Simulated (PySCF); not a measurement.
# CF3C(O)NH2: NMR shifts, electronic excitations and K edges in gas and solvents

Aim: compute the NMR shifts, electronic excitations and K edges of CF3C(O)NH2 (`NC(=O)C(F)(F)F`), and see what a dielectric continuum does where one was used.

The runs use PySCF 2.14.0, with density-fitted response routines of our own; the level of theory stands in each step. All values are computed, except where a source is named. Atoms count from 0, in the outputs and in this text.

**Experimental background.**

G. Saielli, R. Bini, A. Bagno, Computational 19F NMR. 2. Organic compounds, RSC Adv. 2014, ESI (exp. from Berger-Braun-Kalinowski 1994 and Everett 1995) reports: 19F shift of F4, F5, F6 against CFCl3 (phase not stated) -76.8 ppm.

The results are compared with them further down.

### 1 The starting structure

9 atoms, charge 0, multiplicity 1; geometry from: GFN2-xTB.

Bonds of the start (Å): N0–C1 1.34, C1–O2 1.20, C1–C3 1.56, C3–F4 1.32, C3–F5 1.34, C3–F6 1.35, N0–H7 1.01, N0–H8 1.01.

### 2 Geometry optimisation at PBE0-D3(BJ)/def2-SVP

What the job is given:

```
{"job": {"xc": "PBE0", "basis": "def2-SVP", "d3": "d3bj", "grid": 1, "kind": "geom"}, "charge": 0, "multiplicity": 1}
N      1.264327    -0.452000    -0.166749
C      0.419469     0.580344    -0.030386
O      0.707383     1.743810    -0.011605
C     -1.053018     0.086647     0.121973
F     -1.933988     1.075168     0.097066
F     -1.213280    -0.582390     1.277637
F     -1.377728    -0.777999    -0.858114
H      2.248056    -0.259233    -0.270172
H      0.952340    -1.408353    -0.184829
```

What it wrote:

```text
step   0  E = -506.05462877  max force = 0.014918
step   1  E = -506.05513259  max force = 0.006185
step   2  E = -506.05571446  max force = 0.003971
step   3  E = -506.05580369  max force = 0.002428
step   4  E = -506.05582479  max force = 0.002059
step   5  E = -506.05589480  max force = 0.000894
step   6  E = -506.05596569  max force = 0.001256
step   7  E = -506.05618735  max force = 0.002702
step   8  E = -506.05603383  max force = 0.003940
step   9  E = -506.05637005  max force = 0.002471
step  10  E = -506.05642892  max force = 0.001927
step  11  E = -506.05649744  max force = 0.001622
step  12  E = -506.05653490  max force = 0.001647
step  13  E = -506.05657788  max force = 0.000922
step  14  E = -506.05659010  max force = 0.000242
optimisation converged
```

It took 1.9 min on 1 thread, shared host.

The steps of the relaxation: (the energy doesn't fall at every step)

```csv
step,energy from step 0 (eV),largest force component (eV/Å)
0,0.0000,0.7671
1,-0.0137,0.3180
2,-0.0295,0.2042
3,-0.0320,0.1249
4,-0.0325,0.1059
5,-0.0345,0.0460
6,-0.0364,0.0646
7,-0.0424,0.1389
8,-0.0382,0.2026
9,-0.0474,0.1271
10,-0.0490,0.0991
11,-0.0508,0.0834
12,-0.0519,0.0847
13,-0.0530,0.0474
14,-0.0534,0.0124
```

Distances of close pairs at the start and the end, largest changes first:

```csv
bond,before (Å),after (Å),change (Å)
C3–F5,1.345,1.328,-0.017
C1–C3,1.561,1.544,-0.016
C1–O2,1.199,1.205,+0.007
N0–C1,1.341,1.348,+0.007
N0–H7,1.008,1.012,+0.004
N0–H8,1.006,1.010,+0.004
C3–F6,1.347,1.344,-0.003
C3–F4,1.324,1.322,-0.002
```

The next job starts from the end point, and lists it.

```csv
at the end point,value
point group (found at 0.08 Å tolerance),C1
"rotational constants (GHz, main isotopes)","3.808, 2.521, 2.062"
dipole moment (D),3.93
```

### 3 Nuclear shieldings: PBE0/pcSseg-1 in acetonitrile

What the job is given:

```
{"job": {"kind": "nmr", "xc": "PBE0", "basis": "pcSseg-1", "solvent": "acetonitrile", "pop": true}, "charge": 0, "multiplicity": 1}
N      1.205346    -0.646114    -0.166631
C      0.482732     0.449968     0.137453
O      0.917553     1.518641     0.486644
C     -1.044556     0.241400     0.048179
F     -1.609083     1.236633    -0.613783
F     -1.563530     0.194209     1.269540
F     -1.359304    -0.906901    -0.574731
H      2.213819    -0.584379    -0.110741
H      0.770743    -1.496941    -0.493989
```

Method: GIAO PBE0/pcSseg-1 NMR shielding, non-relativistic, IEF-PCM acetonitrile.

What it wrote:

```text
coarse grid: 8824 points
cycle   1  E = -506.1053199044  dE =  1.363e+00  |g| = 1.156e+00  |ddm| = 2.686e+00
cycle   2  E = -505.5467764099  dE =  5.585e-01  |g| = 2.126e+00  |ddm| = 2.023e+00
cycle   3  E = -506.3277781825  dE = -7.810e-01  |g| = 2.522e-01  |ddm| = 1.499e+00
cycle   4  E = -506.3376091299  dE = -9.831e-03  |g| = 1.062e-01  |ddm| = 2.075e-01
cycle   5  E = -506.3395356950  dE = -1.927e-03  |g| = 1.583e-02  |ddm| = 6.800e-02
cycle   6  E = -506.3395865352  dE = -5.084e-05  |g| = 5.085e-03  |ddm| = 1.325e-02
cycle   7  E = -506.3395915693  dE = -5.034e-06  |g| = 1.283e-03  |ddm| = 3.050e-03
final grid: 90176 points
cycle   8  E = -506.4065485795  dE = -2.232e-05  |g| = 1.130e-02  |ddm| = 1.791e-02
cycle   9  E = -506.4064865534  dE =  6.203e-05  |g| = 2.173e-02  |ddm| = 1.989e-02
cycle  10  E = -506.4065715593  dE = -8.501e-05  |g| = 7.673e-04  |ddm| = 1.357e-02
cycle  11  E = -506.4065716536  dE = -9.436e-08  |g| = 2.868e-04  |ddm| = 6.078e-04
cycle  12  E = -506.4065716649  dE = -1.129e-08  |g| = 7.210e-05  |ddm| = 1.652e-04
cycle  13  E = -506.4065716657  dE = -7.765e-10  |g| = 1.635e-05  |ddm| = 4.760e-05
converged SCF energy = -506.4065716657

GIAO shielding tensors (ppm)
atom      isotropic    diamagn.    paramagn.     s11        s22        s33       span
  0 N      141.985     323.931    -181.946     29.231    176.193    220.529    191.298
  1 C       21.949     246.716    -224.767    -71.627     49.225     88.250    159.877
  2 O      -26.993     400.220    -427.213   -265.383   -168.405    352.810    618.193
  3 C       63.951     241.601    -177.650     49.762     63.208     78.884     29.122
  4 F      272.779     470.453    -197.674    198.733    273.632    345.972    147.240
  5 F      264.786     471.457    -206.671    189.178    260.523    344.656    155.478
  6 F      272.227     474.491    -202.264    189.384    261.728    365.568    176.184
  7 H       25.750      28.987      -3.237     21.571     21.746     33.933     12.361
  8 H       24.683      31.107      -6.424     19.130     25.485     29.433     10.303
```

Run time: 22 s. Hardware: 1 thread, shared host.

The references, computed at this level on geometries of the same kind, shield at (ppm): 1H TMS 31.24, 13C TMS 185.5, 19F CFCl3 180.5, 15N NH3 268.5, 17O H2O 343.0. Their shielding less the atom's gives the shift. The references are single molecules in the same continuum, so shifts against H2O, NH3, PH3, H3PO4 or CFCl3 are not on the usual liquid scales and can be off by tens of ppm. Atoms listed in one row are averaged.

```csv
atoms,environment,σ (ppm),δ (ppm),measured
C1,amide carbonyl carbon,21.9,163.5,–
C3,CF3 carbon,64.0,121.5,–
H8,hydrogen on an amide-type nitrogen,24.68,6.56,–
H7,hydrogen on an amide-type nitrogen,25.75,5.49,–
N0,amide-type nitrogen,142.0,126.5,–
O2,amide-type carbonyl oxygen,-27.0,370.0,–
"F4, F5, F6",fluorine of a CF3 group,269.9,-89.4,-76.8
```

Measured values: G. Saielli, R. Bini, A. Bagno, Computational 19F NMR. 2. Organic compounds, RSC Adv. 2014, ESI (exp. from Berger-Braun-Kalinowski 1994 and Everett 1995), against CFCl3.

Charges from the same density, by scheme (e):

```csv
atoms,Mulliken,IAO,Hirshfeld,ESP fit
N0,-0.37,-0.47,-0.14,-0.83
C1,0.32,0.40,0.15,0.63
O2,-0.46,-0.51,-0.33,-0.58
C3,0.81,0.77,0.25,0.43
"F4, F5, F6",-0.26,-0.27,-0.09,-0.17
```

Mayer bond orders: N0–C1 1.29, C1–O2 1.92, C1–C3 0.88, C3–F4 1.03, C3–F5 1.01, C3–F6 0.99.

### 4 Shielding tensors: PBE0/pcSseg-1 in chloroform

Same as in step 3 but for these lines:

```diff
@@ -1,2 +1,2 @@
-{"job": {"kind": "nmr", "xc": "PBE0", "basis": "pcSseg-1", "solvent": "acetonitrile", "pop": true}, "charge": 0, "multiplicity": 1}
+{"job": {"kind": "nmr", "xc": "PBE0", "basis": "pcSseg-1", "solvent": "chloroform", "pop": false}, "charge": 0, "multiplicity": 1}
 N      1.205346    -0.646114    -0.166631
```

Level: GIAO PBE0/pcSseg-1 NMR shielding, non-relativistic, IEF-PCM chloroform.

What it wrote:

```text
coarse grid: 8824 points
cycle   1  E = -506.0973327997  dE =  1.371e+00  |g| = 1.163e+00  |ddm| = 2.686e+00
cycle   2  E = -505.4868861437  dE =  6.104e-01  |g| = 2.189e+00  |ddm| = 2.123e+00
cycle   3  E = -506.3222410330  dE = -8.354e-01  |g| = 2.718e-01  |ddm| = 1.597e+00
cycle   4  E = -506.3337652462  dE = -1.152e-02  |g| = 1.117e-01  |ddm| = 2.250e-01
cycle   5  E = -506.3358931920  dE = -2.128e-03  |g| = 1.689e-02  |ddm| = 7.255e-02
cycle   6  E = -506.3359508660  dE = -5.767e-05  |g| = 5.595e-03  |ddm| = 1.419e-02
cycle   7  E = -506.3359569757  dE = -6.110e-06  |g| = 1.416e-03  |ddm| = 3.399e-03
final grid: 90176 points
cycle   8  E = -506.4029253510  dE = -2.096e-05  |g| = 1.168e-02  |ddm| = 1.800e-02
cycle   9  E = -506.4028549702  dE =  7.038e-05  |g| = 2.290e-02  |ddm| = 2.105e-02
cycle  10  E = -506.4029498576  dE = -9.489e-05  |g| = 7.961e-04  |ddm| = 1.455e-02
cycle  11  E = -506.4029499595  dE = -1.019e-07  |g| = 2.896e-04  |ddm| = 6.361e-04
cycle  12  E = -506.4029499709  dE = -1.145e-08  |g| = 7.084e-05  |ddm| = 1.640e-04
cycle  13  E = -506.4029499717  dE = -7.425e-10  |g| = 1.730e-05  |ddm| = 4.747e-05
converged SCF energy = -506.4029499717

GIAO shielding tensors (ppm)
atom      isotropic    diamagn.    paramagn.     s11        s22        s33       span
  0 N      145.315     323.972    -178.657     35.864    175.619    224.463    188.599
  1 C       22.578     246.770    -224.192    -72.709     52.126     88.319    161.028
  2 O      -39.862     399.673    -439.535   -287.605   -184.000    352.017    639.622
  3 C       64.042     241.594    -177.552     49.648     63.495     78.984     29.336
  4 F      271.404     470.331    -198.927    197.429    271.879    344.903    147.473
  5 F      263.721     471.365    -207.644    188.171    259.115    343.876    155.705
  6 F      273.207     474.549    -201.342    190.581    262.568    366.471    175.890
  7 H       25.996      29.211      -3.216     21.791     22.007     34.189     12.398
  8 H       24.934      31.330      -6.395     19.327     25.773     29.703     10.375
```

Run time: 16 s. Hardware: 1 thread, shared host.

In short: δ C1 162.6, C3 121.1, N0 122.5, O2 380.8, H8 6.31, H7 5.25 ppm.

### 5 Nuclear shieldings: WP04/pcSseg-1 in chloroform

Same as in step 4 but for these lines:

```diff
@@ -1,2 +1,2 @@
-{"job": {"kind": "nmr", "xc": "PBE0", "basis": "pcSseg-1", "solvent": "chloroform", "pop": false}, "charge": 0, "multiplicity": 1}
+{"job": {"kind": "nmr", "xc": "WP04", "basis": "pcSseg-1", "solvent": "chloroform", "pop": false}, "charge": 0, "multiplicity": 1}
 N      1.205346    -0.646114    -0.166631
```

Method: GIAO WP04/pcSseg-1 NMR shielding, non-relativistic, IEF-PCM chloroform.

What it wrote:

```text
coarse grid: 8824 points
cycle   1  E = -515.7651729994  dE =  1.420e+00  |g| = 1.665e+00  |ddm| = 2.731e+00
cycle   2  E = -514.1506003016  dE =  1.615e+00  |g| = 3.386e+00  |ddm| = 3.082e+00
cycle   3  E = -516.1410541464  dE = -1.990e+00  |g| = 5.541e-01  |ddm| = 2.604e+00
cycle   4  E = -516.1869924639  dE = -4.594e-02  |g| = 2.712e-01  |ddm| = 4.864e-01
cycle   5  E = -516.1992885556  dE = -1.230e-02  |g| = 6.587e-02  |ddm| = 1.893e-01
cycle   6  E = -516.2001930521  dE = -9.045e-04  |g| = 1.498e-02  |ddm| = 5.370e-02
cycle   7  E = -516.2002342425  dE = -4.119e-05  |g| = 5.829e-03  |ddm| = 9.392e-03
cycle   8  E = -516.2002401485  dE = -5.906e-06  |g| = 8.310e-04  |ddm| = 3.294e-03
final grid: 90176 points
cycle   9  E = -516.2924908012  dE = -4.377e-05  |g| = 1.045e-02  |ddm| = 2.298e-02
cycle  10  E = -516.2924167156  dE =  7.409e-05  |g| = 2.248e-02  |ddm| = 1.814e-02
cycle  11  E = -516.2925093466  dE = -9.263e-05  |g| = 2.431e-03  |ddm| = 1.385e-02
cycle  12  E = -516.2925103357  dE = -9.891e-07  |g| = 2.186e-04  |ddm| = 1.549e-03
cycle  13  E = -516.2925103419  dE = -6.203e-09  |g| = 1.187e-04  |ddm| = 2.108e-04
cycle  14  E = -516.2925103447  dE = -2.781e-09  |g| = 2.060e-05  |ddm| = 7.759e-05
cycle  15  E = -516.2925103448  dE = -7.208e-11  |g| = 7.738e-06  |ddm| = 1.448e-05
converged SCF energy = -516.2925103448

GIAO shielding tensors (ppm)
atom      isotropic    diamagn.    paramagn.     s11        s22        s33       span
  0 N      130.672     324.743    -194.072     20.230    164.758    207.026    186.795
  1 C       11.218     248.474    -237.256    -88.190     47.694     74.149    162.339
  2 O      -47.259     401.748    -449.006   -285.052   -192.550    335.825    620.876
  3 C       47.867     243.270    -195.403     34.093     46.737     62.771     28.678
  4 F      266.819     473.081    -206.262    188.225    262.020    350.211    161.986
  5 F      259.852     474.130    -214.277    179.531    250.117    349.910    170.379
  6 F      269.306     477.351    -208.046    181.903    254.348    371.667    189.764
  7 H       26.055      28.965      -2.910     22.068     22.474     33.623     11.555
  8 H       25.085      31.505      -6.421     19.769     25.995     29.490      9.722
```

It took 15 s on 1 thread, shared host.

This run: δ C1 161.9, C3 125.2, N0 119.0, O2 372.1, H8 6.46, H7 5.49 ppm.

### 6 NMR shieldings: wB97X-D/pcSseg-1 in chloroform

Same as in step 5 but for these lines:

```diff
@@ -1,2 +1,2 @@
-{"job": {"kind": "nmr", "xc": "WP04", "basis": "pcSseg-1", "solvent": "chloroform", "pop": false}, "charge": 0, "multiplicity": 1}
+{"job": {"kind": "nmr", "xc": "wB97X-D", "basis": "pcSseg-1", "solvent": "chloroform", "pop": false}, "charge": 0, "multiplicity": 1}
 N      1.205346    -0.646114    -0.166631
```

With the program's defaults for keys left out, this is: GIAO wB97X-D/pcSseg-1 NMR shielding, non-relativistic, IEF-PCM chloroform.

What it wrote:

```text
coarse grid: 8824 points
cycle   1  E = -506.3955876368  dE =  1.474e+00  |g| = 1.271e+00  |ddm| = 2.647e+00
cycle   2  E = -506.1581798992  dE =  2.374e-01  |g| = 1.802e+00  |ddm| = 1.733e+00
cycle   3  E = -506.6861452188  dE = -5.280e-01  |g| = 1.529e-01  |ddm| = 1.062e+00
cycle   4  E = -506.6893899238  dE = -3.245e-03  |g| = 8.150e-02  |ddm| = 1.227e-01
cycle   5  E = -506.6904835069  dE = -1.094e-03  |g| = 9.497e-03  |ddm| = 4.769e-02
cycle   6  E = -506.6905040986  dE = -2.059e-05  |g| = 3.310e-03  |ddm| = 9.543e-03
cycle   7  E = -506.6905071679  dE = -3.069e-06  |g| = 8.002e-04  |ddm| = 4.476e-03
final grid: 90176 points
cycle   8  E = -506.7587414297  dE = -1.125e-04  |g| = 9.190e-03  |ddm| = 3.002e-02
cycle   9  E = -506.7587413776  dE =  5.209e-08  |g| = 9.736e-03  |ddm| = 9.510e-03
cycle  10  E = -506.7587557322  dE = -1.435e-05  |g| = 1.031e-03  |ddm| = 4.714e-03
cycle  11  E = -506.7587559062  dE = -1.740e-07  |g| = 6.259e-04  |ddm| = 8.649e-04
cycle  12  E = -506.7587559802  dE = -7.399e-08  |g| = 1.297e-04  |ddm| = 6.158e-04
cycle  13  E = -506.7587559857  dE = -5.518e-09  |g| = 3.775e-05  |ddm| = 1.610e-04
cycle  14  E = -506.7587559865  dE = -8.295e-10  |g| = 1.357e-05  |ddm| = 9.988e-05
converged SCF energy = -506.7587559865

GIAO shielding tensors (ppm)
atom      isotropic    diamagn.    paramagn.     s11        s22        s33       span
  0 N      146.007     324.457    -178.450     36.320    175.266    226.437    190.117
  1 C       20.835     246.821    -225.986    -75.414     50.059     87.861    163.275
  2 O      -37.889     400.317    -438.206   -283.777   -183.219    353.330    637.106
  3 C       64.069     241.903    -177.833     50.121     63.188     78.900     28.779
  4 F      274.095     470.699    -196.604    199.166    274.854    348.265    149.098
  5 F      266.728     471.725    -204.997    190.140    262.572    347.473    157.333
  6 F      275.736     474.891    -199.155    192.347    266.117    368.744    176.397
  7 H       26.071      29.168      -3.096     21.942     21.982     34.290     12.348
  8 H       25.044      31.382      -6.338     19.482     25.912     29.738     10.256
```

Run time: 20 s. Hardware: 1 thread, shared host.

In short: δ C1 164.4, C3 121.2, N0 120.2, O2 377.5, H8 6.32, H7 5.29 ppm.

### 7 TDDFT and polarisability: CAM-B3LYP/def2-SVPD

Same as in step 6 but for these lines:

```diff
@@ -1,2 +1,2 @@
-{"job": {"kind": "nmr", "xc": "wB97X-D", "basis": "pcSseg-1", "solvent": "chloroform", "pop": false}, "charge": 0, "multiplicity": 1}
+{"job": {"kind": "uv", "xc": "CAM-B3LYP", "basis": "def2-SVPD", "dynamic": true, "nstates": 6, "ntriplets": 0}, "charge": 0, "multiplicity": 1}
 N      1.205346    -0.646114    -0.166631
```

With the program's defaults for keys left out, this is: TDDFT CAM-B3LYP/def2-SVPD, vertical, gas phase, core orbitals frozen in the response.

What it wrote:

```text
coarse grid: 8824 points
cycle   1  E = -506.0879627934  dE =  1.441e+00  |g| = 1.218e+00  |ddm| = 3.717e+00
cycle   2  E = -505.6278568036  dE =  4.601e-01  |g| = 2.053e+00  |ddm| = 2.699e+00
cycle   3  E = -506.3664298548  dE = -7.386e-01  |g| = 2.253e-01  |ddm| = 1.762e+00
cycle   4  E = -506.3741215469  dE = -7.692e-03  |g| = 1.014e-01  |ddm| = 2.531e-01
cycle   5  E = -506.3759412524  dE = -1.820e-03  |g| = 1.173e-02  |ddm| = 9.421e-02
cycle   6  E = -506.3759709522  dE = -2.970e-05  |g| = 4.271e-03  |ddm| = 1.780e-02
cycle   7  E = -506.3759757724  dE = -4.820e-06  |g| = 1.146e-03  |ddm| = 7.490e-03
final grid: 90176 points
cycle   8  E = -506.4481026489  dE = -2.557e-05  |g| = 4.451e-03  |ddm| = 4.772e-02
cycle   9  E = -506.4480991489  dE =  3.500e-06  |g| = 6.421e-03  |ddm| = 8.737e-03
cycle  10  E = -506.4481062920  dE = -7.143e-06  |g| = 6.931e-04  |ddm| = 4.922e-03
cycle  11  E = -506.4481063733  dE = -8.129e-08  |g| = 2.583e-04  |ddm| = 8.010e-04
cycle  12  E = -506.4481063866  dE = -1.331e-08  |g| = 5.501e-05  |ddm| = 2.906e-04
cycle  13  E = -506.4481063873  dE = -7.112e-10  |g| = 1.896e-05  |ddm| = 8.034e-05
converged SCF energy = -506.4481063873

Static polarisability (au): isotropic 39.458, principal 31.536 40.920 45.917

Singlet excitations
state   eV       nm        f      main configurations
  1   5.5407    223.8   0.00034   H->L 0.98
  2   7.4597    166.2   0.14741   H-1->L 0.83, H->L+1 0.11
  3   7.8439    158.1   0.01213   H-1->L+1 0.92
  4   8.1664    151.8   0.11556   H->L+1 0.77, H-1->L 0.10, H->L+3 0.09
  5   9.0486    137.0   0.00044   H-1->L+2 0.49, H-1->L+3 0.24, H-1->L+5 0.18
  6   9.1794    135.1   0.02733   H->L+2 0.72, H->L+3 0.12, H->L+5 0.11
```

It took 37 s on 1 thread, shared host.

Frontier orbitals and where they lie:

```csv
orbital,eV,atoms
HOMO−3,-13.85,"F5 24 %, O2 23 %, C1 21 %"
HOMO−2,-13.64,"O2 27 %, F4 24 %, C1 16 %"
HOMO−1,-10.34,"N0 46 %, O2 35 %, C1 11 %"
HOMO,-10.03,"O2 67 %, C1 11 %, C3 8 %"
LUMO,0.47,"C1 36 %, O2 26 %, N0 16 %"
LUMO+1,0.96,"H8 20 %, H7 16 %, N0 16 %"
LUMO+2,1.90,"H7 22 %, C3 16 %, F6 14 %"
```

With each of the 6 states as a Gaussian band of 0.4 eV half-width at 1/e, the curve within the window shown has maxima at 165 nm (ε 6,400), 154 nm (ε 5,400), 135 nm (ε 1,100) L/(mol cm). Beyond the last state computed it falls off for lack of states. The curve at chosen wavelengths:

| nm | ε (L/mol/cm) |
| --- | --- |
| 131 | 636 |
| 136 | 1121 |
| 141 | 840 |
| 145 | 1881 |
| 150 | 4586 |
| 155 | 5328 |
| 160 | 5537 |
| 165 | 6431 |
| 169 | 5673 |
| 174 | 3103 |
| 179 | 1068 |
| 184 | 247 |
| 189 | 41 |
| 193 | 8 |
| 198 | 1 |
| 203 | 2 |
| 208 | 4 |
| 213 | 8 |
| 217 | 11 |
| 222 | 14 |
| 227 | 13 |
| 232 | 11 |
| 237 | 8 |
| 241 | 5 |
| 246 | 3 |
| 251 | 1 |

Further results of this job:

```csv
property,computed
dipole moment (D),4.07
polarisability (Å³),5.85
HOMO–LUMO gap (eV),10.49
−ε(HOMO) (eV),10.03
C6 with itself (au),833
```

### 8 Ultraviolet spectrum: CAM-B3LYP/def2-SVPD in acetonitrile

Same as in step 7 but for these lines:

```diff
@@ -1,2 +1,2 @@
-{"job": {"kind": "uv", "xc": "CAM-B3LYP", "basis": "def2-SVPD", "dynamic": true, "nstates": 6, "ntriplets": 0}, "charge": 0, "multiplicity": 1}
+{"job": {"kind": "uv", "xc": "CAM-B3LYP", "basis": "def2-SVPD", "solvent": "acetonitrile", "nstates": 6, "ntriplets": 0}, "charge": 0, "multiplicity": 1}
 N      1.205346    -0.646114    -0.166631
```

Level: TDDFT CAM-B3LYP/def2-SVPD, vertical, IEF-PCM acetonitrile (non-equilibrium linear response), core orbitals frozen in the response.

What it wrote:

```text
coarse grid: 8824 points
cycle   1  E = -506.1217431509  dE =  1.408e+00  |g| = 1.189e+00  |ddm| = 3.718e+00
cycle   2  E = -505.8092457996  dE =  3.125e-01  |g| = 1.830e+00  |ddm| = 2.508e+00
cycle   3  E = -506.3846301499  dE = -5.754e-01  |g| = 1.687e-01  |ddm| = 1.536e+00
cycle   4  E = -506.3887725695  dE = -4.142e-03  |g| = 8.330e-02  |ddm| = 2.021e-01
cycle   5  E = -506.3900060398  dE = -1.233e-03  |g| = 1.038e-02  |ddm| = 7.572e-02
cycle   6  E = -506.3900269544  dE = -2.091e-05  |g| = 3.081e-03  |ddm| = 1.354e-02
cycle   7  E = -506.3900294424  dE = -2.488e-06  |g| = 7.637e-04  |ddm| = 5.369e-03
final grid: 90176 points
cycle   8  E = -506.4621021251  dE = -2.575e-05  |g| = 4.327e-03  |ddm| = 4.775e-02
cycle   9  E = -506.4620998341  dE =  2.291e-06  |g| = 5.812e-03  |ddm| = 8.354e-03
cycle  10  E = -506.4621056035  dE = -5.769e-06  |g| = 5.703e-04  |ddm| = 4.433e-03
cycle  11  E = -506.4621056568  dE = -5.331e-08  |g| = 2.658e-04  |ddm| = 7.086e-04
cycle  12  E = -506.4621056710  dE = -1.423e-08  |g| = 4.821e-05  |ddm| = 2.874e-04
cycle  13  E = -506.4621056717  dE = -6.569e-10  |g| = 1.844e-05  |ddm| = 7.577e-05
converged SCF energy = -506.4621056717

Static polarisability (au): isotropic 49.578, principal 39.404 49.145 60.184

Singlet excitations
state   eV       nm        f      main configurations
  1   5.7855    214.3   0.00045   H-1->L 0.97
  2   7.2844    170.2   0.24900   H->L 0.93
  3   8.1481    152.2   0.00810   H->L+1 0.77, H->L+2 0.20
  4   8.3353    148.7   0.05664   H-1->L+1 0.79, H-1->L+3 0.11
  5   9.2704    133.7   0.01882   H->L+3 0.52, H->L+2 0.23, H->L+1 0.10
  6   9.3584    132.5   0.00618   H->L+3 0.36, H->L+2 0.34, H->L+6 0.10
```

It took 29 s on 1 thread, shared host.

In short: HOMO -10.03 eV, LUMO 0.61 eV; lowest singlet 5.79 eV.

(Part 1 of 2 ends here.)
